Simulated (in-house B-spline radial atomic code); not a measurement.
# Pu²⁶⁺: ionisation energy by several methods

Wanted: one ionisation energy, Pu²⁶⁺ to configuration [Kr] 4d10 4f14 5s2 5p5, up the ladder of functionals.

Method: scalar-relativistic (X2C), several functionals, spin-polarised; spherical all-electron atom at the radial basis limit. Code: in-house B-spline radial atomic code version 1.

### 1 What is computed

| Property | Result |
| --- | --- |
| element | plutonium (Z = 94) |
| charge | +26 |
| electrons | 68 |
| configuration | [Xe] 4f14 |
| nucleus | Fermi, rms radius 5.895 fm |

Outer shells as boxes (Hund's rule):

[Xe] 4f14
```
[Xe] core
4f [↑↓][↑↓][↑↓][↑↓][↑↓][↑↓][↑↓]
```

Where spins are not typed, each open shell is filled with up spins first.

### 2 PBE, a GGA

The run's settings:

```ini
Z = 94
electrons = 68.0
configuration = [Xe] 4f14
hamiltonian = x2c
method = pbe,pbe
spin_polarised = True
nucleus = fermi
rms_radius = 5.8948
mass_number = 244
atomic_mass = 244.064204401
speed_of_light = 137.035999084
```

### 3 LDA (PW92)

Changes to the settings of step 2:

```diff
@@ -4,3 +4,3 @@
 hamiltonian = x2c
-method = pbe,pbe
+method = lda,pw
 spin_polarised = True
```

### 4 TPSS, a meta-GGA

Changes to the settings of step 3:

```diff
@@ -4,3 +4,3 @@
 hamiltonian = x2c
-method = lda,pw
+method = tpss,tpss
 spin_polarised = True
```

Before running: The tabulated ionisation energy is 820 ± 40 eV (tabulated theoretical; NIST Atomic Spectra Database). What does each method give, and which comes nearest?

As calculated:

| method | rung | total energy (hartree) | ΔSCF (eV) | −ε highest (eV) | ΔSCF less tabulated (eV) |
| --- | --- | --- | --- | --- | --- |
| LDA (PW92) | LDA | -29299.5377 | 832.50 | 815.71 (5p up) | +12.50 |
| PBE | GGA | -29316.8585 | 831.76 | 815.13 (5p up) | +11.76 |
| TPSS | meta-GGA | -29315.4243 | 831.95 | 815.44 (5p up) | +11.95 |

What this shows: Tables give 820 ± 40 eV (tabulated theoretical; NIST Atomic Spectra Database) for the ionisation energy. PBE misses by +11.76 eV, the least, and LDA (PW92) by +12.50 eV (1.5 %), the most. Mean absolute error by rung (exchange-only levels left out): LDA 12.50 eV, GGA 11.76 eV, meta-GGA 11.95 eV. The table's own uncertainty is as large as these misses, so the order means little. All methods miss on the same side by much the same amount, which points to something that they share. Relativistic terms that these runs lack, spin-orbit coupling above all, can be far larger than the gaps between close methods, so the nearest may be so by luck. Spin-orbit coupling is left out. Open shells are averaged (over orientations, and over spins where the run is restricted), while tables refer to the lowest levels.

Members of this set that are not shown: 4 used exact exchange with fractional occupations of an open shell, which is unsound here.

Timing: 3 timed runs behind this needed 0.42 to 0.8 s of wall time each, on one thread (processor not recorded).
